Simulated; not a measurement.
# InSe2: the cost of one run

Method: DFT PBEsol, scalar-relativistic, plane waves, PAW.

1 further run of the same task is left out (set aside as unsound or not needed).

## (1) The structure to begin with

It takes space group P4/nmm (No. 129, tetragonal). Conventional cell: a = 3.833 Å, b = 3.833 Å, c = 9.341 Å, α = 90.00°, β = 90.00°, γ = 90.00°. In (site symmetry 4mm) is surrounded by 5 Se at 2.79 to 3.16 Å. Around Se (site symmetry 4mm) lie 5 In at 2.79 to 3.16 Å. Se (site symmetry -4m2) is surrounded by 4 Se at 2.71 Å.

As a file:

```
In Se
1.0
     3.83279    0.00000    0.00000
     0.00000    3.83279    0.00000
     0.00000    0.00000    9.34051
In Se
2 4
Direct
  0.00000 0.50000 0.70511
  0.50000 0.00000 0.29489
  0.00000 0.50000 0.36699
  0.50000 0.00000 0.63301
  0.00000 0.00000 0.00000
  0.50000 0.50000 0.00000
```

It goes back to an entry of the Materials Project, which need not be the stable form.

This cell was relaxed beforehand with the same method: volume 22.87 Å³/atom, gap on the mesh none (metal).

## (2) The reference cell

The reference gives a free energy of -32749.0273 eV, pressure -0.14 GPa, largest force 0.017 eV/Å and gap on the mesh none (metal). It was computed beforehand with the settings of the runs below.

## (3) Setting up freezing in a mode

Mode 17 of the phonon run on this cell, counted from the lowest, is frozen in: each atom moves by x times its row below, so x is the largest displacement.

```
atom      ux     uy     uz
 In1   0.029  0.000  0.000
 In2  -0.029  0.000  0.000
 Se3   0.009  0.000  0.000
 Se4  -0.009  0.000  0.000
 Se5   1.000  0.000  0.000
 Se6  -1.000  0.000  0.000
```

## (4) x = -0.200 Å

File input.yaml:

```yaml
crystal:
  lattice:
    - [3.8327851473, 0.0, 0.0]
    - [0.0, 3.8327851473, 0.0]
    - [0.0, 0.0, 9.3405131992]
  atoms:
    - { symbol: In, position: [-0.0015136859, 0.5, 0.7051148767] }
    - { symbol: In, position: [0.5015136859, 0.0, 0.2948851233] }
    - { symbol: Se, position: [-0.0004443127, 0.5, 0.3669879178] }
    - { symbol: Se, position: [0.5004443127, 0.0, 0.6330120822] }
    - { symbol: Se, position: [-0.0521813752, 0.0, 0.0] }
    - { symbol: Se, position: [0.5521813752, 0.5, 0.0] }
basis:
  ecutwfc: 420
kpoints:
  mp_grid: { grid: [12, 12, 6] }
hamiltonian:
  xc: pbesol
scf:
  occupations: { method: gaussian, width: 0.15 }
output:
  forces: true
  stress: true
  eigenvalues: true
```

Started as:

```console
$ dft run input.yaml --threads 2 --pin off --max-ram 5120MiB --backend cpu --events-out ev --progress --plain --runs-dir out
```

**Question.** How long does this run take on 2 threads of Intel Xeon 6975P-C (Granite Rapids), shared host, and how much memory does it need?

About 29 s, with a peak of 1.4 GiB.
